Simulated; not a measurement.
# LaCuIr4: a trial structure relaxed, part 2 of 3

The task: take a trial cell of LaCuIr4 to zero force and stress.

DFT PBE, scalar-relativistic, plane waves, PAW.

## Step 3: A loose first relaxation

Input file input.yaml:

```yaml
crystal:
  lattice:
    - [0.0, 3.79871696, 3.79871696]
    - [3.79871696, 0.0, 3.79871696]
    - [3.79871696, 3.79871696, 0.0]
  atoms:
    - { symbol: La, position: [0.0, 0.0, 0.0] }
    - { symbol: Cu, position: [0.25, 0.25, 0.25] }
    - { symbol: Ir, position: [0.62422433, 0.127327, 0.62422433] }
    - { symbol: Ir, position: [0.62422433, 0.62422433, 0.127327] }
    - { symbol: Ir, position: [0.62422433, 0.62422433, 0.62422433] }
    - { symbol: Ir, position: [0.127327, 0.62422433, 0.62422433] }
basis:
  ecutwfc: 420
kpoints:
  mp_grid: { grid: [4, 4, 4] }
hamiltonian:
  xc: pbe
scf:
  occupations: { method: gaussian, width: 0.1 }
  lower_state_search: "off"
output:
  forces: true
  stress: true
  eigenvalues: true
relax:
  adjacent_minimum: "off"
  f_tol: 0.04
  max_steps: 70
  cell: { stress_tol: 0.4 }
```

On the command line:

```bash
> dft run input.yaml --threads 1 --pin off --max-ram 2560MiB --backend cpu --events-out ev --progress --plain --runs-dir out
```

The log of the run:

```text
Warning: RAYON_NUM_THREADS=1 ignored (pool sized by the plan → 1); use --threads N
Engine: dft, x86_64-unknown-linux-gnu
Pseudopotentials: kind: paw
Pseudopotential: La, paw, valence charge 11, recommended cutoff 420 eV (normal), La.paw
Pseudopotential: Cu, paw, valence charge 19, recommended cutoff 420 eV (normal), Cu.paw
Pseudopotential: Ir, paw, valence charge 17, recommended cutoff 420 eV (normal), Ir.paw
Functional definition: PBE
  parameter kappa = 0.804
  parameter beta = 0.06672455060314922
  exchange = pbe_x(kappa = kappa, mu = beta*pi^2/3)
  correlation = pbe_c(beta = beta)
Crystal: 6 atoms, lattice volume = 109.633 Å³
Basis set: ecut = 420 eV, 2109 PW (Γ), exchange–correlation on 72×72×72 points (8 copies of the dense FFT grid, shifted against one another)
Bands: 59, of which v1, the nominal top of the filled ones, is band 49 counted from 1 (48 counted from 0)
Symmetry: 24 space group operations
Space group: F-43m (ITA 216), of the structure as read, at distance tolerance 4.8e-5 Å
k-points: 8 of 64 (time reversal used)
Non-local potential: La, projectors of the file, l = 0: 3, l = 1: 2, l = 2: 2, l = 3: 3
Non-local potential: Cu, projectors of the file, l = 0: 3, l = 1: 2, l = 2: 3, l = 3: 1
Non-local potential: Ir, projectors of the file, l = 0: 3, l = 1: 2, l = 2: 2, l = 3: 1
PAW form: soft (Blöchl's): semilocal exchange-correlation on the pseudo side does not see the compensation charge
PAW one-centre angular grid: La, 590 points (default); XC on 64 Gauss nodes
PAW one-centre angular grid: Cu, 590 points (default); XC on 64 Gauss nodes
PAW one-centre angular grid: Ir, 590 points (default); XC on 64 Gauss nodes
Initial density: superposition of atomic densities (neutral atoms: chi_scale 0, normalization atom), corrected by the library's trained network
Initial wavefunctions: pseudopotential atomic-orbital guess
Functional: x = pbe(κ = 0.804, μ = 0.2195149727645171), c = pbe(β = 0.06672455060314922)
SCF iter   1: F=—  HF=-60617.113428 eV  |F-HF|=—  |Δ(HF+E_count)|=         —  Δρ=7.82e-3  dr2=9.52e-2  ethr=1.77e-3  ⟨swp⟩=4.2  Hψ=1509  notcnv=0
preconditioner: auto → Kerker (q_TF=auto, 2.678 Å⁻¹)  [metal: Δε(μ)=0.023 eV  Ē_g=6.379 eV  σ=0.100 eV  W_gap=0.13  n_scr=26 (ndim 8)  ℏωp=26.5 eV  f_vac=0.000  D(μ)=7.03/eV (n_scr^D=64)]
SCF iter   2: F=—  HF=-60617.104030 eV  |F-HF|=—  |Δ(HF+E_count)|=   9.40e-3  Δρ=3.24e-3  dr2=1.98e-2  ethr=9.72e-5  ⟨swp⟩=2.4  Hψ=810  notcnv=0  defer=13
SCF iter   3: F=—  HF=-60617.101545 eV  |F-HF|=—  |Δ(HF+E_count)|=   2.48e-3  Δρ=2.09e-3  dr2=4.98e-3  ethr=2.02e-5  ⟨swp⟩=2.0  Hψ=728  notcnv=0  defer=14
SCF iter   4: F=—  HF=-60617.100877 eV  |F-HF|=—  |Δ(HF+E_count)|=   6.69e-4  Δρ=5.33e-4  dr2=2.91e-4  ethr=5.08e-6  ⟨swp⟩=2.0  Hψ=586  notcnv=0  defer=14
SCF iter   5: F=—  HF=-60617.100846 eV  |F-HF|=—  |Δ(HF+E_count)|=   3.09e-5  Δρ=1.07e-4  dr2=2.19e-5  ethr=2.97e-7  ⟨swp⟩=2.0  Hψ=821  notcnv=0  defer=14
SCF iter   6: F=—  HF=-60617.100876 eV  |F-HF|=—  |Δ(HF+E_count)|=   3.02e-5  Δρ=3.57e-5  dr2=2.07e-6  ethr=2.24e-8  ⟨swp⟩=2.0  Hψ=736  notcnv=0  defer=20
SCF iter   7: F=—  HF=-60617.100875 eV  |F-HF|=—  |Δ(HF+E_count)|=   2.87e-7  Δρ=2.59e-5  dr2=1.03e-6  ethr=2.11e-9  ⟨swp⟩=2.0  Hψ=826  notcnv=0  defer=20
SCF iter   8: F=-60617.100875 eV  HF=-60617.100875 eV  |F-HF|=7.39e-8  |Δ(HF+E_count)|=   1.44e-7  Δρ=4.54e-6  dr2=3.58e-8  ethr=1.02e-10  ⟨swp⟩=8.9  Hψ=2222  notcnv=0
SCF 1 converged in 8 iterations: F = -60617.100875 eV  dr2 = 3.58e-8
relax step   1: F+E_penalty+E_count = -60617.10087528 eV  Δ(F+E_penalty+E_count) = +0.000e0 eV  max|allowed force component| = 9.565e-2 eV/Å  Δτ_max = 0.0000 Å  P = -4.645 GPa  Ω = 109.633 Å³  (8 SCF iters, dr2 threshold 1.00e-7 eV, accepted)
Crystal: 6 atoms, lattice volume = 102.043 Å³
Basis set: ecut = 420 eV, 1989 PW (Γ), exchange–correlation on 72×72×72 points (8 copies of the dense FFT grid, shifted against one another)
Initial density: handed on by an earlier stage of this run
Initial wavefunctions: those handed on with the density
iter 1 solved again at ethr=2.44e-4 eV; its pass at ethr=3.10e-3 eV (dr2=2.39e-1 eV) is discarded
SCF iter   1: F=—  HF=-60617.053723 eV  |F-HF|=—  |Δ(HF+E_count)|=         —  Δρ=1.34e-2  dr2=2.45e-1  ethr=2.44e-4  ⟨swp⟩=1.1  Hψ=2104  notcnv=0
preconditioner: auto → Resta (q_TF=auto, 2.710 Å⁻¹)  ε∞=18.0  [insulator: Δε(μ)=0.120 eV  Ē_g=6.681 eV  σ=0.100 eV  W_gap=0.51  n_scr=26 (ndim 8)  ℏωp=27.5 eV  f_vac=0.000  D(μ)=6.92/eV (n_scr^D=64)  ε∞_Penn≈18.0]
SCF iter   2: F=—  HF=-60617.018401 eV  |F-HF|=—  |Δ(HF+E_count)|=   3.53e-2  Δρ=3.67e-3  dr2=3.75e-2  ethr=2.44e-4  ⟨swp⟩=2.2  Hψ=664  notcnv=0
preconditioner: auto → Kerker (q_TF=auto, 2.710 Å⁻¹)  [metal: Δε(μ)=0.110 eV  Ē_g=6.761 eV  σ=0.100 eV  W_gap=0.49  n_scr=26 (ndim 8)  ℏωp=27.5 eV  f_vac=0.000  D(μ)=6.85/eV (n_scr^D=64)]
SCF iter   3: F=—  HF=-60617.010567 eV  |F-HF|=—  |Δ(HF+E_count)|=   7.83e-3  Δρ=2.76e-3  dr2=1.26e-2  ethr=3.83e-5  ⟨swp⟩=2.1  Hψ=693  notcnv=0
SCF iter   4: F=—  HF=-60617.008631 eV  |F-HF|=—  |Δ(HF+E_count)|=   1.94e-3  Δρ=7.46e-4  dr2=1.21e-3  ethr=1.28e-5  ⟨swp⟩=2.0  Hψ=629  notcnv=0
SCF iter   5: F=—  HF=-60617.008427 eV  |F-HF|=—  |Δ(HF+E_count)|=   2.04e-4  Δρ=2.38e-4  dr2=4.63e-5  ethr=1.24e-6  ⟨swp⟩=2.0  Hψ=746  notcnv=0
SCF iter   6: F=—  HF=-60617.008462 eV  |F-HF|=—  |Δ(HF+E_count)|=   3.49e-5  Δρ=4.91e-5  dr2=3.88e-6  ethr=4.72e-8  ⟨swp⟩=2.0  Hψ=733  notcnv=0
SCF iter   7: F=—  HF=-60617.008462 eV  |F-HF|=—  |Δ(HF+E_count)|=   1.31e-7  Δρ=2.30e-5  dr2=8.53e-7  ethr=6.12e-10  ⟨swp⟩=8.0  Hψ=2085  notcnv=0
SCF iter   8: F=-60617.008462 eV  HF=-60617.008462 eV  |F-HF|=1.04e-7  |Δ(HF+E_count)|=   1.12e-7  Δρ=5.82e-6  dr2=8.15e-8  ethr=6.12e-10  ⟨swp⟩=5.0  Hψ=1793  notcnv=0
SCF 2 converged in 8 iterations: F = -60617.008462 eV  dr2 = 8.15e-8
relax step   2: F+E_penalty+E_count = -60617.00846199 eV  Δ(F+E_penalty+E_count) = +9.241e-2 eV  max|allowed force component| = 1.572e-1 eV/Å  Δτ_max = 0.0116 Å  P = +9.626 GPa  Ω = 102.043 Å³  energy of the carried Pulay correction = +2.927e-3 eV  (8 SCF iters, dr2 threshold 6.00e-7 eV, rejected (line search))
Crystal: 6 atoms, lattice volume = 107.036 Å³
Basis set: ecut = 420 eV, 2085 PW (Γ), exchange–correlation on 72×72×72 points (8 copies of the dense FFT grid, shifted against one another)
iter 1 solved again at ethr=1.06e-4 eV; its pass at ethr=3.10e-3 eV (dr2=1.04e-1 eV) is discarded
SCF iter   1: F=—  HF=-60617.166810 eV  |F-HF|=—  |Δ(HF+E_count)|=         —  Δρ=8.43e-3  dr2=1.06e-1  ethr=1.06e-4  ⟨swp⟩=1.5  Hψ=2078  notcnv=0
preconditioner: auto → Kerker (q_TF=auto, 2.688 Å⁻¹)  [metal: Δε(μ)=0.082 eV  Ē_g=6.656 eV  σ=0.100 eV  W_gap=0.39  n_scr=26 (ndim 8)  ℏωp=26.9 eV  f_vac=0.000  D(μ)=7.17/eV (n_scr^D=64)]
SCF iter   2: F=—  HF=-60617.151420 eV  |F-HF|=—  |Δ(HF+E_count)|=   1.54e-2  Δρ=2.59e-3  dr2=2.06e-2  ethr=1.06e-4  ⟨swp⟩=2.1  Hψ=662  notcnv=0
SCF iter   3: F=—  HF=-60617.146894 eV  |F-HF|=—  |Δ(HF+E_count)|=   4.53e-3  Δρ=1.85e-3  dr2=7.05e-3  ethr=2.10e-5  ⟨swp⟩=2.0  Hψ=758  notcnv=0
SCF iter   4: F=—  HF=-60617.145670 eV  |F-HF|=—  |Δ(HF+E_count)|=   1.22e-3  Δρ=6.41e-4  dr2=6.10e-4  ethr=7.19e-6  ⟨swp⟩=2.0  Hψ=644  notcnv=0
SCF iter   5: F=—  HF=-60617.145544 eV  |F-HF|=—  |Δ(HF+E_count)|=   1.26e-4  Δρ=1.49e-4  dr2=2.82e-5  ethr=6.22e-7  ⟨swp⟩=2.0  Hψ=787  notcnv=0
SCF iter   6: F=—  HF=-60617.145563 eV  |F-HF|=—  |Δ(HF+E_count)|=   1.89e-5  Δρ=4.49e-5  dr2=2.82e-6  ethr=2.88e-8  ⟨swp⟩=2.0  Hψ=757  notcnv=0
SCF iter   7: F=—  HF=-60617.145572 eV  |F-HF|=—  |Δ(HF+E_count)|=   9.17e-6  Δρ=2.71e-5  dr2=9.10e-7  ethr=2.88e-9  ⟨swp⟩=2.0  Hψ=847  notcnv=0
SCF iter   8: F=—  HF=-60617.145572 eV  |F-HF|=—  |Δ(HF+E_count)|=   1.27e-7  Δρ=3.62e-6  dr2=3.15e-8  ethr=9.29e-10  ⟨swp⟩=2.0  Hψ=644  notcnv=0
SCF iter   9: F=-60617.145572 eV  HF=-60617.145572 eV  |F-HF|=1.70e-9  |Δ(HF+E_count)|=   4.93e-9  Δρ=1.28e-6  dr2=2.31e-9  ethr=3.92e-12  ⟨swp⟩=6.4  Hψ=1924  notcnv=0
SCF 3 converged in 9 iterations: F = -60617.145572 eV  dr2 = 2.31e-9
relax step   3: F+E_penalty+E_count = -60617.14557216 eV  Δ(F+E_penalty+E_count) = -4.470e-2 eV  max|allowed force component| = 2.438e-2 eV/Å  Δτ_max = 0.0042 Å  P = -0.428 GPa  Ω = 107.036 Å³  energy of the carried Pulay correction = +9.782e-4 eV  (9 SCF iters, accepted)
Crystal: 6 atoms, lattice volume = 106.769 Å³
iter 1 solved again at ethr=3.23e-7 eV; its pass at ethr=3.10e-3 eV (dr2=3.16e-4 eV) is discarded
SCF iter   1: F=—  HF=-60617.146144 eV  |F-HF|=—  |Δ(HF+E_count)|=         —  Δρ=4.59e-4  dr2=3.19e-4  ethr=3.23e-7  ⟨swp⟩=2.0  Hψ=1987  notcnv=0
preconditioner: auto → Kerker (q_TF=auto, 2.690 Å⁻¹)  [metal: Δε(μ)=0.096 eV  Ē_g=6.567 eV  σ=0.100 eV  W_gap=0.44  n_scr=26 (ndim 8)  ℏωp=26.9 eV  f_vac=0.000  D(μ)=7.02/eV (n_scr^D=64)]
SCF iter   2: F=—  HF=-60617.146108 eV  |F-HF|=—  |Δ(HF+E_count)|=   3.65e-5  Δρ=1.52e-4  dr2=6.61e-5  ethr=3.23e-7  ⟨swp⟩=2.0  Hψ=531  notcnv=0
SCF iter   3: F=—  HF=-60617.146094 eV  |F-HF|=—  |Δ(HF+E_count)|=   1.36e-5  Δρ=1.06e-4  dr2=2.00e-5  ethr=6.74e-8  ⟨swp⟩=2.0  Hψ=614  notcnv=0
SCF iter   4: F=—  HF=-60617.146091 eV  |F-HF|=—  |Δ(HF+E_count)|=   3.29e-6  Δρ=3.18e-5  dr2=1.76e-6  ethr=2.04e-8  ⟨swp⟩=2.0  Hψ=573  notcnv=0
iter 5 did not close the SCF: its close was put off for the readings that it lacked (scf_convergence_deferred on its scf_iter line)
SCF iter   5: F=-60617.146090 eV  HF=-60617.146090 eV  |F-HF|=3.98e-8  |Δ(HF+E_count)|=   3.57e-7  Δρ=8.64e-6  dr2=7.68e-8  ethr=1.79e-9  ⟨swp⟩=2.0  Hψ=836  notcnv=0
SCF iter   6: F=-60617.146090 eV  HF=-60617.146090 eV  |F-HF|=4.05e-9  |Δ(HF+E_count)|=   8.47e-9  Δρ=2.15e-6  dr2=7.78e-9  ethr=7.83e-11  ⟨swp⟩=2.6  Hψ=1524  notcnv=0
SCF 4 converged in 6 iterations: F = -60617.146090 eV  dr2 = 7.78e-9
relax step   4: F+E_penalty+E_count = -60617.14609033 eV  Δ(F+E_penalty+E_count) = -5.182e-4 eV  max|allowed force component| = 7.362e-3 eV/Å  Δτ_max = 0.0009 Å  P = +0.041 GPa  Ω = 106.769 Å³  energy of the carried Pulay correction = +1.080e-3 eV  (6 SCF iters, dr2 threshold 4.58e-7 eV, accepted)
Initial wavefunctions: pseudopotential atomic-orbital guess (no wavefunctions were taken with the density)
iter 1 solved again at ethr=1.90e-7 eV; its pass at ethr=3.10e-3 eV (dr2=1.86e-4 eV) is discarded
SCF iter   1: F=—  HF=-60617.145051 eV  |F-HF|=—  |Δ(HF+E_count)|=         —  Δρ=6.34e-5  dr2=7.16e-7  ethr=1.90e-7  ⟨swp⟩=3.9  Hψ=2789  notcnv=0
preconditioner: auto → Kerker (q_TF=auto, 2.690 Å⁻¹)  [metal: Δε(μ)=0.095 eV  Ē_g=6.573 eV  σ=0.100 eV  W_gap=0.44  n_scr=26 (ndim 8)  ℏωp=26.9 eV  f_vac=0.000  D(μ)=7.03/eV (n_scr^D=64)]
SCF iter   2: F=—  HF=-60617.145070 eV  |F-HF|=—  |Δ(HF+E_count)|=   1.91e-5  Δρ=3.92e-5  dr2=6.15e-7  ethr=7.31e-10  ⟨swp⟩=2.1  Hψ=864  notcnv=0
SCF iter   3: F=—  HF=-60617.145070 eV  |F-HF|=—  |Δ(HF+E_count)|=   1.80e-9  Δρ=1.08e-5  dr2=3.54e-8  ethr=6.28e-10  ⟨swp⟩=2.0  Hψ=504  notcnv=0
SCF iter   4: F=—  HF=-60617.145070 eV  |F-HF|=—  |Δ(HF+E_count)|=   6.52e-9  Δρ=1.36e-6  dr2=2.62e-9  ethr=3.61e-11  ⟨swp⟩=2.0  Hψ=856  notcnv=0
iter 5 did not close the SCF: its close was put off for the readings that it lacked (scf_convergence_deferred on its scf_iter line)
SCF iter   5: F=-60617.145070 eV  HF=-60617.145070 eV  |F-HF|=8.73e-11  |Δ(HF+E_count)|=  9.17e-10  Δρ=5.58e-7  dr2=1.76e-10  ethr=2.67e-12  ⟨swp⟩=2.2  Hψ=851  notcnv=0
SCF iter   6: F=-60617.145070 eV  HF=-60617.145070 eV  |F-HF|=2.18e-11  |Δ(HF+E_count)|=  7.28e-12  Δρ=1.22e-7  dr2=2.11e-11  ethr=1.00e-12  ⟨swp⟩=2.8  Hψ=1366  notcnv=0
SCF 5 converged in 6 iterations: F = -60617.145070 eV  dr2 = 2.11e-11
relax step   5: F+E_penalty+E_count = -60617.14507016 eV  Δ(F+E_penalty+E_count) = +1.020e-3 eV  max|allowed force component| = 7.370e-3 eV/Å  Δτ_max = 0.0000 Å  P = +0.052 GPa  Ω = 106.769 Å³  stress off target by 5.24e-2 GPa  SCF on the basis re-selected at this cell (its energy is not comparable with the rows above)  (6 SCF iters)
basis re-selected at this cell: Δ(F+E_penalty+E_count) = +1.020e-3 eV, ΔP = +0.011 GPa vs the last step (what re-selecting the basis moved, of the pressure what is left beyond the Pulay correction that the steps carried, after the strain that the cell walked since its last selection, with what the two solves' SCF thresholds leave and, on support functions, any second-order correction that the steps lacked; it is no measure of the basis error at this ecutwfc). This SCF's stress stands 5.24e-2 GPa from its target on what of the cell is left free (relax.cell.stress_tol is 4.00e-1 GPa) and its largest allowed force component is 7.37e-3 eV/Å (relax.f_tol is 4.00e-2 eV/Å): within both
SCF converged after 6 iterations
Free energy (F): -60617.145070 eV
Harris-Foulkes:  -60617.145070 eV  (|F-HF|=2.18e-11)
Internal energy: -60617.109930 eV  (E = F + TS)
E sigma→0 (E₀):  -60617.127500 eV
Entropy (-TS):   -0.035140 eV (-5.857 meV/atom)
Fermi energy:    18.256472 eV
--- Per-component energies (eV) ---
  E_band       = -1028.120130
  E_kinetic    = 2981.065041
  E_local      = -10971.036327  (includes V_loc(G=0)·N_el)
  E_nonlocal   = 791.895116
  E_hartree    = 4545.694121
  E_xc         = -1297.026355
  E_vxc        = -1458.292579  (∫ρ·V_xc dr)
  E_paw        = -43984.132222  (= ΣΔE_a)
  E_vpaw       = -1463.140262  (= ΣTr[D̂ρ^β])
  E_aug_tail   = 0.000569  (compensation charges beyond the density's cutoff)
  E_ewald      = -12683.569874
  E_smearing   = -0.035140  (= −TS)
  E_closure    = 0.000000  (closes the sum)
  Σ components = -60617.145070   (vs F -60617.145070, Δ=0.00e0)
--- Forces (eV/Å), atoms counted from 1 ---
  atom   1  La    -0.00000000     0.00000000     0.00000000
  atom   2  Cu     0.00000000     0.00000000    -0.00000000
  atom   3  Ir    -0.00737006     0.00737006    -0.00737006
  atom   4  Ir    -0.00737006    -0.00737006     0.00737006
  atom   5  Ir     0.00737006     0.00737006     0.00737006
  atom   6  Ir     0.00737006    -0.00737006    -0.00737006
  max |Σ_I F_I| component: 3.38e-17 eV/Å
--- Stress (GPa, compression-positive) ---
        0.052358       0.000000       0.000000
        0.000000       0.052358      -0.000000
        0.000000      -0.000000       0.052358
  P = ⅓ Tr σ = 0.0524 GPa (0.524 kbar)
--- Band table (eV; the first three rows and the last of 8) ---
  k-point 0: bands = ["-93.1927", "-73.4910", "-73.4328", "-73.4328", "-73.4328", "-50.5905", "-50.5905", "-50.5905", "-31.1128", "-30.5714", "-30.5714", "-30.5714", "-30.3214", "-30.3214", "-30.1285", "-30.1285", "-30.1285", "-30.0441", "-30.0441", "-30.0441", "-12.7269", "3.2612", "3.2612", "3.2612", "9.6606", "12.3680", "12.7410", "12.7410", "12.7410", "14.1740", "14.1740", "14.7882", "14.7882", "14.7882", "16.3633", "16.3633", "16.5431", "16.5431", "16.5431", "17.7698", "17.7698", "17.7698", "17.9212", "17.9212", "17.9510", "17.9510", "17.9510", "19.2485", "19.2558", "19.2558", "19.2558", "20.4644", "20.4644", "20.7633", "20.7633", "20.7633", "21.5779", "22.0904", "22.0904"]
  k-point 1: bands = ["-93.1927", "-73.4849", "-73.4389", "-73.4328", "-73.4328", "-50.5905", "-50.5905", "-50.5905", "-31.0434", "-30.5767", "-30.5457", "-30.5457", "-30.3026", "-30.3026", "-30.1999", "-30.1458", "-30.1458", "-30.0735", "-30.0735", "-30.0441", "-12.7228", "3.1973", "3.2687", "3.2687", "10.2915", "12.7678", "13.0767", "13.0767", "13.0815", "14.3912", "14.3912", "14.4102", "14.9516", "14.9516", "16.2789", "16.2789", "16.3446", "16.5450", "16.5450", "16.8556", "17.1827", "17.1827", "17.5304", "17.5304", "17.5347", "17.8752", "18.0411", "18.0411", "18.5713", "18.5713", "19.6115", "20.1146", "20.1146", "20.7627", "21.7134", "21.8197", "21.8197", "22.1633", "22.1844"]
  k-point 2: bands = ["-93.1927", "-73.4765", "-73.4474", "-73.4328", "-73.4328", "-50.5905", "-50.5905", "-50.5905", "-30.9570", "-30.5879", "-30.5190", "-30.5190", "-30.2824", "-30.2487", "-30.2487", "-30.2096", "-30.2096", "-30.0922", "-30.0922", "-30.0441", "-12.7188", "3.1387", "3.2762", "3.2762", "11.0854", "13.1709", "13.4287", "13.4287", "14.0349", "14.2350", "14.9387", "14.9387", "15.1682", "15.4351", "15.4629", "15.4629", "15.5472", "15.5472", "16.3991", "16.3991", "16.7587", "16.7587", "17.0474", "17.0756", "17.0756", "17.8027", "17.8494", "17.8494", "18.2464", "18.2464", "19.4322", "20.5589", "20.5589", "20.7621", "22.0073", "22.0073", "22.0366", "22.1472", "22.2319"]
  k-point 7: bands = ["-93.1927", "-73.4632", "-73.4607", "-73.4328", "-73.4328", "-50.5905", "-50.5905", "-50.5905", "-30.7944", "-30.7755", "-30.4581", "-30.4566", "-30.2945", "-30.2871", "-30.2329", "-30.2275", "-30.1425", "-30.1382", "-30.1056", "-30.1055", "-12.7163", "3.1947", "3.2350", "3.2447", "12.3978", "12.5498", "13.5784", "14.0226", "14.2767", "14.3100", "14.5336", "14.7816", "15.2317", "15.3211", "15.3631", "15.4006", "15.9616", "15.9926", "16.0117", "16.1477", "16.5354", "16.7200", "16.8249", "17.1035", "17.2170", "17.3282", "17.5129", "17.6987", "17.7435", "18.5095", "18.6981", "19.2237", "19.8412", "21.4098", "22.0022", "22.0349", "22.0889", "22.1345", "22.1469"]
--- Relaxed structure (4 steps of the walk, 3 accepted, 1 SCFs on fresh bases) ---
  F+E_penalty+E_count = -60617.14507016 eV   max|allowed force component| = 7.370e-3 eV/Å   (the final SCF, on the basis selected at the relaxed cell)
  cell:  # Å, volume = 106.7690 Å³
    - [-2.038148813158236e-34, 3.7653477186108244, 3.7653477186108244]
    - [3.7653477186108244, -3.948913325494082e-34, 3.7653477186108244]
    - [3.7653477186108244, 3.7653477186108244, -1.6177806204443496e-33]
  atoms:
    - { symbol: La, position: [-1.2745089746677726e-17, -1.2730819110250983e-17, -1.2707034716206407e-17] }
    - { symbol: Cu, position: [0.25, 0.25, 0.25] }
    - { symbol: Ir, position: [0.6246053680248943, 0.1261838959253172, 0.6246053680248942] }
    - { symbol: Ir, position: [0.6246053680248943, 0.6246053680248943, 0.1261838959253172] }
    - { symbol: Ir, position: [0.6246053680248943, 0.6246053680248943, 0.6246053680248943] }
    - { symbol: Ir, position: [0.1261838959253172, 0.6246053680248943, 0.6246053680248942] }
```

It took 13 s on 1 thread of Intel Xeon 6975P-C (Granite Rapids), shared host; peak memory 0.44 GiB.

The steps of the relaxation:

```
step  E - E(step 1) (eV/cell)  largest force component (eV/Å)  pressure (GPa)  volume (Å³)
   1                   0.0000                          0.0957           -4.64       109.63
   2                   0.0924                          0.1572            9.63       102.04
   3                  -0.0447                          0.0244           -0.43       107.04
   4                  -0.0452                          0.0074            0.04       106.77
   5                  -0.0442                          0.0074            0.05       106.77
```

Step 1 is the start. Step 5 repeats the geometry before it on a plane-wave basis chosen anew for that cell, so its energy need not be comparable with the rows above. Step 2 was tried and not accepted.

Lengths and angles in the start's conventional setting:

|  | before | after | change |
| --- | --- | --- | --- |
| a (Å) | 7.597 | 7.531 | -0.9 % |
| b (Å) | 7.597 | 7.531 | -0.9 % |
| c (Å) | 7.597 | 7.531 | -0.9 % |
| volume (Å³/atom) | 18.27 | 17.79 | -2.6 % |
| shortest distance (Å) | 2.669 | 2.654 | -0.6 % |
| space group (0.01 Å) | F-43m | F-43m | same |

Forces and stress were held to the start's 24 operations: a distortion of lower symmetry was not tested.

(Part 2 of 3 ends here.)
